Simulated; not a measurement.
# C4H14O6W: a spread of methods and bases

How do the results and run time of C4H14O6W respond when the settings are drawn wide?

Computed with an electronic-structure code, Gaussian basis. Level: the settings change from run to run.

### Step 1. The geometry

The structure was relaxed beforehand with PBE0-D4 in a triple-zeta def2 set. W takes a core potential in def2 sets; no spin-orbit term is included.

25 atoms, charge 0, spin multiplicity 1.

Atoms are counted from 1 here; the program's logs count them from 0.

Bond lengths: C1–O2 1.391 Å, C1–H12 1.094 Å, C1–H13 1.097 Å, C1–H14 1.096 Å, O2–W3 1.910 Å, W3–O4 1.932 Å, W3–O5 1.945 Å, W3–O6 1.886 Å, W3–O8 1.878 Å, W3–O10 1.872 Å, O4–H15 0.958 Å, O5–H16 0.959 Å, O6–C7 1.390 Å, C7–H17 1.095 Å, C7–H18 1.093 Å, C7–H19 1.099 Å, O8–C9 1.391 Å, C9–H20 1.095 Å and more. Angles: O2–C1–H12 109.6°, O2–C1–H13 110.0°, O2–C1–H14 110.9°, H12–C1–H13 108.6°, H12–C1–H14 109.6°, H13–C1–H14 108.0°, C1–O2–W3 132.8°, O2–W3–O4 176.8°, O2–W3–O5 86.4°, O2–W3–O6 91.8°, O2–W3–O8 99.1°, O2–W3–O10 83.6°, O4–W3–O5 95.5°, O4–W3–O6 85.9°, O4–W3–O8 83.7°, O4–W3–O10 94.5°, O5–W3–O6 82.9°, O5–W3–O8 86.3° and more.

### Step 2. B2PLYP/ANO-RCC-VTZP

Set apart from the defaults: the search for lower states set to light.

Contents of in.yaml:

```yaml
crystal:
  periodic: [false, false, false]
  atoms:
    - {symbol: C, position_ang: [0.158181, 1.236995, -2.429463]}
    - {symbol: O, position_ang: [0.661712, 0.354566, -1.479591]}
    - {symbol: W, position_ang: [0.047452, -0.184545, 0.247008]}
    - {symbol: O, position_ang: [-0.619558, -0.816806, 1.946523]}
    - {symbol: O, position_ang: [-0.730880, 1.591689, 0.390445]}
    - {symbol: O, position_ang: [-1.656808, -0.622915, -0.430190]}
    - {symbol: C, position_ang: [-2.957472, -0.284640, -0.076004]}
    - {symbol: O, position_ang: [1.461349, 0.485144, 1.286475]}
    - {symbol: C, position_ang: [1.558821, 1.075805, 2.542051]}
    - {symbol: O, position_ang: [0.933264, -1.780336, -0.167352]}
    - {symbol: C, position_ang: [1.807166, -2.313390, -1.106155]}
    - {symbol: H, position_ang: [0.936786, 1.473268, -3.160997]}
    - {symbol: H, position_ang: [-0.689165, 0.779825, -2.955654]}
    - {symbol: H, position_ang: [-0.194548, 2.160845, -1.957252]}
    - {symbol: H, position_ang: [-1.486813, -1.213565, 2.036590]}
    - {symbol: H, position_ang: [-0.174019, 2.314862, 0.683159]}
    - {symbol: H, position_ang: [-3.030009, 0.791864, 0.110034]}
    - {symbol: H, position_ang: [-3.636076, -0.565585, -0.885537]}
    - {symbol: H, position_ang: [-3.273229, -0.820112, 0.830480]}
    - {symbol: H, position_ang: [0.959342, 0.513477, 3.265240]}
    - {symbol: H, position_ang: [2.606031, 1.083346, 2.854651]}
    - {symbol: H, position_ang: [1.196873, 2.112469, 2.519226]}
    - {symbol: H, position_ang: [1.456304, -3.303071, -1.413092]}
    - {symbol: H, position_ang: [2.806404, -2.413761, -0.669990]}
    - {symbol: H, position_ang: [1.858912, -1.655440, -1.980605]}
basis:
  gaussian: {orbitals: ANO-RCC-VTZP}
hamiltonian: {xc: {name: B2PLYP}}
scf: {lower_state_search: light}
output: {forces: true}
```

Run with:

```bash
$ dft run in.yaml --threads 11 --pin off --events-out ev --progress --plain --max-ram 174080MiB --backend cuda --devices 0, --max-vram 75GiB
```

The program printed (excerpt; [...] marks lines left out):

```text
Functional definition: B2PLYP
  name "B2PLYP"
  cite "Grimme, J. Chem. Phys. 124, 034108 (2006) doi:10.1063/1.2148954"
  cite "Becke, Phys. Rev. A 38, 3098 (1988) doi:10.1103/PhysRevA.38.3098"
  cite "Lee, Yang & Parr, Phys. Rev. B 37, 785 (1988) doi:10.1103/PhysRevB.37.785"
[...]
3800 factors; integrals over basis functions are off by at most 1.2e-3 eV
[...]
mean field -455952.62394658 eV, -16755.9498742481 hartree, gradient 9.7e-6 eV, S^2 0.000000; 0 other end points of the search recorded, 0 dependent functions left out
33 core orbitals not correlated: weight in the atoms' cores, before any rotation towards them, 1.000 or more for the frozen orbitals, at most 0.000 for the correlated occupied ones
reference -455952.62427864 eV, -16755.9498864512 hartree; 47, 47 occupied and 520, 520 virtual orbitals, 3800 factors
second order -118.23353596 eV of doubles, -0.00000000 eV of singles
[...]
Total energy: -455984.54733335 eV, -16757.1230370735 hartree
Relativity: scalar
Atom 0 at     0.158181     1.236995    -2.429463 Å, force    -0.199915     0.370204    -0.390028 eV/Å
Atom 1 at     0.661712     0.354566    -1.479591 Å, force     0.220796    -0.207870     0.080150 eV/Å
Atom 2 at     0.047452    -0.184545     0.247008 Å, force     0.108972    -0.094734    -0.117450 eV/Å
Atom 3 at    -0.619558    -0.816806     1.946523 Å, force    -0.026874    -0.048803     0.274143 eV/Å
[...]
Atom 9 at     0.933264    -1.780336    -0.167352 Å, force    -0.165060     0.000435     0.237928 eV/Å
Atom 10 at     1.807166    -2.313390    -1.106155 Å, force     0.367614    -0.239457    -0.384363 eV/Å
Atom 11 at     0.936786     1.473268    -3.160997 Å, force    -0.088636    -0.033389     0.094400 eV/Å
Atom 12 at    -0.689165     0.779825    -2.955654 Å, force     0.091974     0.035499     0.067226 eV/Å
Atom 13 at    -0.194548     2.160845    -1.957252 Å, force     0.049171    -0.105651    -0.049023 eV/Å
Atom 14 at    -1.486813    -1.213565     2.036590 Å, force    -0.064414    -0.039833     0.002817 eV/Å
Atom 15 at    -0.174019     2.314862     0.683159 Å, force     0.049223     0.060413     0.020347 eV/Å
Atom 16 at    -3.030009     0.791864     0.110034 Å, force     0.014489    -0.121583    -0.025688 eV/Å
Atom 17 at    -3.636076    -0.565585    -0.885537 Å, force     0.090540     0.028724     0.086435 eV/Å
Atom 18 at    -3.273229    -0.820112     0.830480 Å, force     0.048967     0.055337    -0.097234 eV/Å
Atom 19 at     0.959342     0.513477     3.265240 Å, force     0.071576     0.057740    -0.088728 eV/Å
Atom 20 at     2.606031     1.083346     2.854651 Å, force    -0.121111    -0.009093    -0.048285 eV/Å
Atom 21 at     1.196873     2.112469     2.519226 Å, force     0.037110    -0.117086    -0.008536 eV/Å
Atom 22 at     1.456304    -3.303071    -1.413092 Å, force     0.030314     0.118280     0.043249 eV/Å
Atom 23 at     2.806404    -2.413761    -0.669990 Å, force    -0.119248     0.018032    -0.040335 eV/Å
Atom 24 at     1.858912    -1.655440    -1.980605 Å, force    -0.016955    -0.064505     0.104320 eV/Å
Dipole moment:    -0.084528     0.138931    -0.055739 e Å
```

Run time: 31 s. Hardware: 1 × H100 with 11 threads of AMD EPYC 7R13, shared host; peak host memory 10 GiB.

Largest force 0.599 eV/Å, dipole 0.83 D.

### Step 3. B97/def2-TZVP

Options: a point charge of 2.00 e beside it.

in.yaml, as its differences from that of step 2:

```diff
@@ -29,5 +29,4 @@
 basis:
-  gaussian: {orbitals: ANO-RCC-VTZP}
-hamiltonian: {xc: {name: B2PLYP}}
-scf: {lower_state_search: light}
+  gaussian: {orbitals: def2-TZVP, point_charges: [{charge: 2.00, position_ang: [6.985, -0.272, 0.483]}]}
+hamiltonian: {xc: {name: B97}}
 output: {forces: true}
```

Launched as before.

The program printed (excerpt; [...] marks lines left out):

```text
Functional definition: B97
  name "B97"
  cite "Becke, J. Chem. Phys. 107, 8554 (1997) doi:10.1063/1.475007"
[...]
      + integral(e_c_pw_opposite_spin*poly(b97_u_opposite, cos0, cos1, cos2))
2622 factors; their error is unknown
[...]
mean field -18491.00801197 eV, -679.5320107845 hartree, gradient 2.4e-5 eV, S^2 0.000000; 0 other end points of the search recorded, 0 dependent functions left out
[...]
reference -18491.00805264 eV, -679.5320122792 hartree; 50, 50 occupied and 384, 384 virtual orbitals, 2622 factors
Total energy: -18491.00805264 eV, -679.5320122792 hartree
Atom 0 at     0.158181     1.236995    -2.429463 Å, force    -0.205844     0.298488    -0.357222 eV/Å
Atom 1 at     0.661712     0.354566    -1.479591 Å, force     0.497486    -0.160880     0.014004 eV/Å
Atom 2 at     0.047452    -0.184545     0.247008 Å, force    -1.990582     0.121169    -0.276316 eV/Å
[...]
Atom 15 at    -0.174019     2.314862     0.683159 Å, force    -0.043066     0.180666     0.020931 eV/Å
Atom 16 at    -3.030009     0.791864     0.110034 Å, force    -0.009012     0.016759    -0.013702 eV/Å
Atom 17 at    -3.636076    -0.565585    -0.885537 Å, force     0.000184    -0.009555    -0.013483 eV/Å
Atom 18 at    -3.273229    -0.820112     0.830480 Å, force     0.001806    -0.025025     0.003927 eV/Å
Atom 19 at     0.959342     0.513477     3.265240 Å, force     0.034541     0.021836     0.077810 eV/Å
Atom 20 at     2.606031     1.083346     2.854651 Å, force     0.164446     0.031678     0.139834 eV/Å
Atom 21 at     1.196873     2.112469     2.519226 Å, force     0.029384     0.021857     0.061295 eV/Å
Atom 22 at     1.456304    -3.303071    -1.413092 Å, force     0.083190    -0.039024    -0.013922 eV/Å
Atom 23 at     2.806404    -2.413761    -0.669990 Å, force     0.285151    -0.106201     0.110045 eV/Å
Atom 24 at     1.858912    -1.655440    -1.980605 Å, force     0.015508     0.000921    -0.098189 eV/Å
Dipole moment:    -0.830553     0.193407    -0.110476 e Å
```

Run time: 3.2 s. Hardware: 1 × H100 with 11 threads of AMD EPYC 7R13, shared host.

Largest force 2.013 eV/Å, dipole 4.13 D.

### Step 4. SVWN5/ANO-RCC-VTZP

Set apart from the defaults: high accuracy.

in.yaml, as its differences from that of step 3:

```diff
@@ -29,4 +29,4 @@
 basis:
-  gaussian: {orbitals: def2-TZVP, point_charges: [{charge: 2.00, position_ang: [6.985, -0.272, 0.483]}]}
-hamiltonian: {xc: {name: B97}}
-output: {forces: true}
+  gaussian: {orbitals: ANO-RCC-VTZP}
+hamiltonian: {xc: {name: SVWN5}}
+accuracy: high
```

Same command.

The program printed:

```text
Functional definition: SVWN5
  name "SVWN5"
  cite "Dirac, Proc. Camb. Phil. Soc. 26, 376 (1930) doi:10.1017/S0305004100016108"
  cite "Slater, Phys. Rev. 81, 385 (1951) doi:10.1103/PhysRev.81.385"
  cite "Vosko, Wilk & Nusair, Can. J. Phys. 58, 1200 (1980) doi:10.1139/p80-159"
  exchange = slater_x
  correlation = vwn5_c
11822 factors; integrals over basis functions are off by at most 5.9e-9 eV
mean field evaluation 1: about -455566.9403 eV, gradient 1.7e2 eV
mean field evaluation 2: about -455221.0312 eV, gradient 5.1e2 eV
mean field evaluation 4: about -455606.1143 eV, gradient 7.3e1 eV
mean field evaluation 8: about -455613.9060 eV, gradient 2.5e0 eV
mean field evaluation 16: about -455613.9117 eV, gradient 8.4e-3 eV
mean field evaluation 32: about -455613.9117 eV, gradient 1.7e-8 eV
mean field -455613.91171205 eV, -16743.5024292167 hartree, gradient 1.7e-8 eV, S^2 0.000000; 0 other end points of the search recorded, 0 dependent functions left out
reference -455613.91172529 eV, -16743.5024297033 hartree; 80, 80 occupied and 520, 520 virtual orbitals, 11822 factors
Total energy: -455613.91172529 eV, -16743.5024297033 hartree
Relativity: scalar
```

Wall time 78 s (1 × H100 with 11 threads of AMD EPYC 7R13, shared host); peak host memory 3.7 GiB.

### Step 5. B2PLYP/def2-mTZVP

Set apart from the defaults: charge +1, multiplicity 2, high accuracy.

in.yaml, as its differences from that of step 4:

```diff
@@ -29,4 +29,7 @@
 basis:
-  gaussian: {orbitals: ANO-RCC-VTZP}
-hamiltonian: {xc: {name: SVWN5}}
+  gaussian: {orbitals: def2-mTZVP}
+total_charge: 1
+magnetization: {spin_polarized: true, initial_magnetization: 1}
+hamiltonian: {xc: {name: B2PLYP}}
 accuracy: high
+output: {forces: true}
```

Same command.

The program printed (excerpt; [...] marks lines left out):

```text
Functional definition: B2PLYP
  name "B2PLYP"
  cite "Grimme, J. Chem. Phys. 124, 034108 (2006) doi:10.1063/1.2148954"
  cite "Becke, Phys. Rev. A 38, 3098 (1988) doi:10.1103/PhysRevA.38.3098"
  cite "Lee, Yang & Parr, Phys. Rev. B 37, 785 (1988) doi:10.1103/PhysRevB.37.785"
[...]
6118 factors; integrals over basis functions are off by at most 1.6e-7 eV
[...]
mean field -18445.51466075 eV, -677.8601609637 hartree, gradient 4.3e-8 eV, S^2 0.776422; 6 other end points of the search recorded, 0 dependent functions left out
10 core orbitals not correlated: weight in the atoms' cores, before any rotation towards them, 1.000 or more for the frozen orbitals, at most 0.000 for the correlated occupied ones
reference -18445.51470288 eV, -677.8601625120 hartree; 40, 39 occupied and 248, 249 virtual orbitals, 6118 factors
second order -73.30165643 eV of doubles, -0.00000000 eV of singles
[...]
Atom 15 at    -0.174019     2.314862     0.683159 Å, force     0.219739     0.512952     0.200673 eV/Å
Atom 16 at    -3.030009     0.791864     0.110034 Å, force     0.058541    -0.121746     0.027672 eV/Å
Atom 17 at    -3.636076    -0.565585    -0.885537 Å, force     0.116995    -0.057710     0.102398 eV/Å
Atom 18 at    -3.273229    -0.820112     0.830480 Å, force     0.138332    -0.010852    -0.115353 eV/Å
Atom 19 at     0.959342     0.513477     3.265240 Å, force    -0.013012    -0.052966    -0.149112 eV/Å
Atom 20 at     2.606031     1.083346     2.854651 Å, force    -0.148601    -0.072091    -0.066584 eV/Å
Atom 21 at     1.196873     2.112469     2.519226 Å, force    -0.029197    -0.162971    -0.026552 eV/Å
Atom 22 at     1.456304    -3.303071    -1.413092 Å, force     0.030909     0.155627     0.089094 eV/Å
Atom 23 at     2.806404    -2.413761    -0.669990 Å, force    -0.134883     0.035998     0.038959 eV/Å
Atom 24 at     1.858912    -1.655440    -1.980605 Å, force     0.107518    -0.169566     0.158766 eV/Å
Dipole moment:    -0.013497     0.387076    -0.641045 e Å
```

Run time: 17 s. Hardware: 1 × H100 with 11 threads of AMD EPYC 7R13, shared host; peak host memory 5.5 GiB.

Largest force 4.834 eV/Å, ⟨S²⟩ 0.776.

### Step 6. r2SCAN0/def2-SVP

This run has multiplicity 3, restricted open-shell orbitals, atoms shaken by 0.15 Å, D3(BJ) dispersion.

Contents of in.yaml:

```yaml
crystal:
  periodic: [false, false, false]
  atoms:
    - {symbol: C, position_ang: [-0.100240, 1.116245, -2.282469]}
    - {symbol: O, position_ang: [0.734247, 0.140560, -1.327506]}
    - {symbol: W, position_ang: [0.208330, -0.176883, 0.450166]}
    - {symbol: O, position_ang: [-0.572759, -0.962824, 1.912830]}
    - {symbol: O, position_ang: [-0.688960, 1.717575, 0.552463]}
    - {symbol: O, position_ang: [-1.518556, -0.730819, -0.262573]}
    - {symbol: C, position_ang: [-2.844455, -0.298868, 0.025648]}
    - {symbol: O, position_ang: [1.604868, 0.375124, 1.271309]}
    - {symbol: C, position_ang: [1.542670, 0.995213, 2.568282]}
    - {symbol: O, position_ang: [0.461120, -1.940577, -0.347675]}
    - {symbol: C, position_ang: [1.855073, -2.456638, -1.016343]}
    - {symbol: H, position_ang: [1.059997, 1.394813, -3.188985]}
    - {symbol: H, position_ang: [-0.678904, 0.764554, -3.023095]}
    - {symbol: H, position_ang: [-0.254422, 2.133451, -2.278467]}
    - {symbol: H, position_ang: [-1.698069, -1.357717, 2.094450]}
    - {symbol: H, position_ang: [0.060645, 2.467328, 0.749242]}
    - {symbol: H, position_ang: [-2.997572, 0.711023, 0.121842]}
    - {symbol: H, position_ang: [-3.716577, -0.462022, -0.977773]}
    - {symbol: H, position_ang: [-3.113998, -0.855803, 0.690575]}
    - {symbol: H, position_ang: [1.069156, 0.392560, 3.155488]}
    - {symbol: H, position_ang: [2.653917, 1.170135, 2.741296]}
    - {symbol: H, position_ang: [1.232332, 1.879936, 2.626595]}
    - {symbol: H, position_ang: [1.790079, -3.465167, -1.397975]}
    - {symbol: H, position_ang: [2.857169, -2.426526, -0.676330]}
    - {symbol: H, position_ang: [1.899457, -1.692986, -2.191651]}
basis:
  gaussian: {orbitals: def2-SVP}
magnetization: {spin_polarized: false, initial_magnetization: 2}
hamiltonian: {xc: {name: r2SCAN0}, dispersion: d3bj}
output: {forces: true}
```

Run with:

```bash
$ dft run in.yaml --threads 11 --pin off --events-out ev --progress --plain --max-ram 174080MiB --backend cpu
```

The program printed (excerpt; [...] marks lines left out):

```text
Warning: the engine holds no damping parameters fitted to this dispersion correction and functional, so the run takes those fitted to r2scan0 beside the three-body term, which d3bj leaves out (hamiltonian.dispersion, under Limitations)
Functional definition: r2SCAN0
  name "r2SCAN0"
  cite "Bursch, Neugebauer, Ehlert & Grimme, J. Chem. Phys. 156, 134105 (2022) doi:10.1063/5.0086040"
  cite "Furness, Kaplan, Ning, Perdew & Sun, J. Phys. Chem. Lett. 11, 8208 (2020) doi:10.1021/acs.jpclett.0c02405"
  cite "Furness, Kaplan, Ning, Perdew & Sun, J. Phys. Chem. Lett. 11, 9248 (2020) doi:10.1021/acs.jpclett.0c03077"
  parent r2scan
[...]
2387 factors; integrals over basis functions are off by at most 1.5e-3 eV
[...]
mean field -18449.10301422 eV, -677.9920305215 hartree, gradient 2.3e-6 eV, S^2 2.000000; 8 other end points of the search recorded, 0 dependent functions left out
[...]
reference -18449.10303665 eV, -677.9920313458 hartree; 51, 49 occupied and 191, 193 virtual orbitals, 2387 factors
[...]
Atom 14 at    -1.698069    -1.357717     2.094450 Å, force     5.795488     2.169340    -0.900667 eV/Å
Atom 15 at     0.060645     2.467328     0.749242 Å, force    -3.023047    -2.911427    -1.023350 eV/Å
Atom 16 at    -2.997572     0.711023     0.121842 Å, force     0.366872     2.849773     1.128204 eV/Å
Atom 17 at    -3.716577    -0.462022    -0.977773 Å, force     2.841765    -0.269382     2.645167 eV/Å
Atom 18 at    -3.113998    -0.855803     0.690575 Å, force    -4.153774    -6.593545     8.540412 eV/Å
Atom 19 at     1.069156     0.392560     3.155488 Å, force    -2.755360    -4.008554     4.327366 eV/Å
Atom 20 at     2.653917     1.170135     2.741296 Å, force    -1.222356    -0.735137     0.903120 eV/Å
Atom 21 at     1.232332     1.879936     2.626595 Å, force    -3.747666     7.909943    -0.469108 eV/Å
Atom 22 at     1.790079    -3.465167    -1.397975 Å, force    -1.198834    -0.534305     0.114712 eV/Å
Atom 23 at     2.857169    -2.426526    -0.676330 Å, force     0.859652     1.168226     2.033979 eV/Å
Atom 24 at     1.899457    -1.692986    -2.191651 Å, force    -0.164824    -2.339630     3.843274 eV/Å
Dipole moment:     0.011086     0.265234     0.272065 e Å
```

Wall time 34 s (11 threads of AMD EPYC 7R13, shared host).

Largest force 12.819 eV/Å, dipole 1.83 D.

### Step 7. revPBE0/def2-TZVP

Contents of in.yaml:

```yaml
crystal:
  periodic: [false, false, false]
  atoms:
    - {symbol: C, position_ang: [0.158181, 1.236995, -2.429463]}
    - {symbol: O, position_ang: [0.661712, 0.354566, -1.479591]}
    - {symbol: W, position_ang: [0.047452, -0.184545, 0.247008]}
    - {symbol: O, position_ang: [-0.619558, -0.816806, 1.946523]}
    - {symbol: O, position_ang: [-0.730880, 1.591689, 0.390445]}
    - {symbol: O, position_ang: [-1.656808, -0.622915, -0.430190]}
    - {symbol: C, position_ang: [-2.957472, -0.284640, -0.076004]}
    - {symbol: O, position_ang: [1.461349, 0.485144, 1.286475]}
    - {symbol: C, position_ang: [1.558821, 1.075805, 2.542051]}
    - {symbol: O, position_ang: [0.933264, -1.780336, -0.167352]}
    - {symbol: C, position_ang: [1.807166, -2.313390, -1.106155]}
    - {symbol: H, position_ang: [0.936786, 1.473268, -3.160997]}
    - {symbol: H, position_ang: [-0.689165, 0.779825, -2.955654]}
    - {symbol: H, position_ang: [-0.194548, 2.160845, -1.957252]}
    - {symbol: H, position_ang: [-1.486813, -1.213565, 2.036590]}
    - {symbol: H, position_ang: [-0.174019, 2.314862, 0.683159]}
    - {symbol: H, position_ang: [-3.030009, 0.791864, 0.110034]}
    - {symbol: H, position_ang: [-3.636076, -0.565585, -0.885537]}
    - {symbol: H, position_ang: [-3.273229, -0.820112, 0.830480]}
    - {symbol: H, position_ang: [0.959342, 0.513477, 3.265240]}
    - {symbol: H, position_ang: [2.606031, 1.083346, 2.854651]}
    - {symbol: H, position_ang: [1.196873, 2.112469, 2.519226]}
    - {symbol: H, position_ang: [1.456304, -3.303071, -1.413092]}
    - {symbol: H, position_ang: [2.806404, -2.413761, -0.669990]}
    - {symbol: H, position_ang: [1.858912, -1.655440, -1.980605]}
basis:
  gaussian: {orbitals: def2-TZVP}
hamiltonian: {xc: {name: revPBE0}}
output: {forces: true}
```

Run with:

```bash
$ dft run in.yaml --threads 11 --pin off --events-out ev --progress --plain --max-ram 174080MiB --backend cuda --devices 0, --max-vram 75GiB
```

The program printed (excerpt; [...] marks lines left out):

```text
Functional definition: revPBE0
  name "revPBE0"
  cite "Zhang & Yang, Phys. Rev. Lett. 80, 890 (1998) doi:10.1103/PhysRevLett.80.890"
  cite "Adamo & Barone, J. Chem. Phys. 110, 6158 (1999) doi:10.1063/1.478522"
  cite "Perdew, Burke & Ernzerhof, Phys. Rev. Lett. 77, 3865 (1996) doi:10.1103/PhysRevLett.77.3865"
[...]
2642 factors; their error is unknown
[...]
mean field -18488.02906148 eV, -679.4225363732 hartree, gradient 4.3e-5 eV, S^2 0.000000; 0 other end points of the search recorded, 0 dependent functions left out
[...]
reference -18488.02912289 eV, -679.4225386299 hartree; 50, 50 occupied and 384, 384 virtual orbitals, 2642 factors
Total energy: -18488.02912289 eV, -679.4225386299 hartree
Atom 0 at     0.158181     1.236995    -2.429463 Å, force    -0.046744     0.102228    -0.117453 eV/Å
[...]
Atom 15 at    -0.174019     2.314862     0.683159 Å, force    -0.008372    -0.004036    -0.009091 eV/Å
Atom 16 at    -3.030009     0.791864     0.110034 Å, force    -0.031850    -0.001578    -0.001592 eV/Å
Atom 17 at    -3.636076    -0.565585    -0.885537 Å, force    -0.024057    -0.006545    -0.019550 eV/Å
Atom 18 at    -3.273229    -0.820112     0.830480 Å, force    -0.025218    -0.006780     0.006156 eV/Å
Atom 19 at     0.959342     0.513477     3.265240 Å, force     0.017250     0.013736     0.023661 eV/Å
Atom 20 at     2.606031     1.083346     2.854651 Å, force     0.026300     0.003744     0.013917 eV/Å
Atom 21 at     1.196873     2.112469     2.519226 Å, force     0.008730     0.019384     0.016657 eV/Å
Atom 22 at     1.456304    -3.303071    -1.413092 Å, force    -0.001075    -0.028536    -0.010995 eV/Å
Atom 23 at     2.806404    -2.413761    -0.669990 Å, force     0.027829    -0.011285     0.002740 eV/Å
Atom 24 at     1.858912    -1.655440    -1.980605 Å, force     0.019904    -0.025045    -0.014130 eV/Å
Dipole moment:    -0.099632     0.148934    -0.028418 e Å
```

It took 3.4 s on 1 × H100 with 11 threads of AMD EPYC 7R13, shared host.

Largest force 0.182 eV/Å, dipole 0.87 D.

(Part 1 of 2 ends here.)
